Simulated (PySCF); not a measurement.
# tert-butyl acetate (C₆H₁₂O₂): NMR shifts

Aim: predict the NMR shifts of tert-butyl acetate (C₆H₁₂O₂) (`CC(=O)OC(C)(C)C`).

The runs use PySCF 2.14.0, with density-fitted response routines of our own; the level of theory stands in each step. All values are computed, except where a source is named. Atoms count from 0, in the outputs and in this text.

## Step 1: The molecule as given

20 atoms, charge 0, multiplicity 1; geometry from: GFN2-xTB.

Bonds of the start (Å): C0–C1 1.51, C1–O2 1.20, C1–O3 1.33, O3–C4 1.45, C4–C5 1.53, C4–C6 1.53, C4–C7 1.53, C0–H8 1.09, C0–H9 1.09, C0–H10 1.09, C5–H11 1.09, C5–H12 1.09, C5–H13 1.09, C6–H14 1.09, C6–H15 1.09, C6–H16 1.09, C7–H17 1.09, C7–H18 1.09, C7–H19 1.09.

## Step 2: NMR shieldings: PBE0/pcSseg-1

The job: settings as JSON, then the geometry in Å.

```
{"job": {"kind": "nmr", "xc": "PBE0", "basis": "pcSseg-1"}, "charge": 0, "multiplicity": 1}
C      2.963359     0.041829    -0.331013
C      1.589815    -0.471254     0.034946
O      1.394476    -1.494993     0.637463
O      0.655961     0.371828    -0.394791
C     -0.755765     0.133211    -0.154865
C     -1.453228     1.329872    -0.802427
C     -1.034262     0.099305     1.347405
C     -1.190310    -1.168759    -0.826346
H      3.557041    -0.774064    -0.734340
H      3.450959     0.400415     0.573281
H      2.886276     0.852078    -1.048619
H     -2.529845     1.232349    -0.699357
H     -1.200595     1.382972    -1.858150
H     -1.133309     2.251770    -0.324228
H     -0.542499    -0.755279     1.803625
H     -2.104048     0.023736     1.520065
H     -0.665607     1.009578     1.815852
H     -0.688181    -2.015826    -0.367354
H     -2.264109    -1.293737    -0.718618
H     -0.941278    -1.144354    -1.885263
```

With the program's defaults for keys left out, this is: GIAO PBE0/pcSseg-1 NMR shielding, non-relativistic, gas phase.

What will the session give for the following? 13C shifts against TMS (PBE0/pcSseg-1, means over atoms taken as alike); 1H shifts against TMS (PBE0/pcSseg-1, means over atoms taken as alike); 17O shifts against H2O (PBE0/pcSseg-1). Wanted: 13C shifts against TMS; 1H shifts against TMS; 17O shifts against H2O.

The runs gave:

| quantity | value |
| --- | --- |
| 13C shifts against TMS (PBE0/pcSseg-1, means over atoms taken as alike) | 176.1, 80.6, 28.8, 25.0 ppm |
| 1H shifts against TMS (PBE0/pcSseg-1, means over atoms taken as alike) | 2.06, 1.52 ppm |
| 17O shifts against H2O (PBE0/pcSseg-1) | 443.1, 253.2 ppm |
| measured, and computed on the same scale | C4 δ 79.9, 80.6; C5 δ 28.1, 28.8; H11 δ 1.45, 1.52 ppm |

**Reading.** The most deshielded carbon is C1 (ester carbonyl carbon), at 176.1 ppm: it is a carbonyl in resonance with an O or N lone pair, the region of acids, esters and amides. The most deshielded hydrogen is H8, H9, H10 (mean) (hydrogen on a methyl carbon α to a carbonyl), at 2.06 ppm: α to C=O. At PBE0/pcSseg-1: The largest span, 695 ppm, is at O2, where the paramagnetic term is -512 ppm. Against the measured 13C shifts the unscaled results are off by 0.7 ppm on average (signed mean +0.7, 2 signals). The one measured 1H shift is missed by +0.07 ppm (computed less measured, unscaled). Vibration, temperature and solvent are missing from the calculation, and it holds one conformer, so part of the miss against the measured shifts is not the functional's.

**Sources of the measured values.**

Pretsch, Buehlmann, Badertscher, Structure Determination of Organic Compounds, 4th ed. (2009) reports, for a solution: 13C shift of C4 against TMS 79.9 ppm; 13C shift of C5, C6, C7 against TMS 28.1 ppm; 1H shift of H11, H12, H13, H14, H15 and 4 more against TMS 1.45 ppm.

Cost: the PBE0/pcSseg-1 NMR shielding run behind this (20 atoms in its input) took 23 s (wall time) on one thread (processor not recorded).
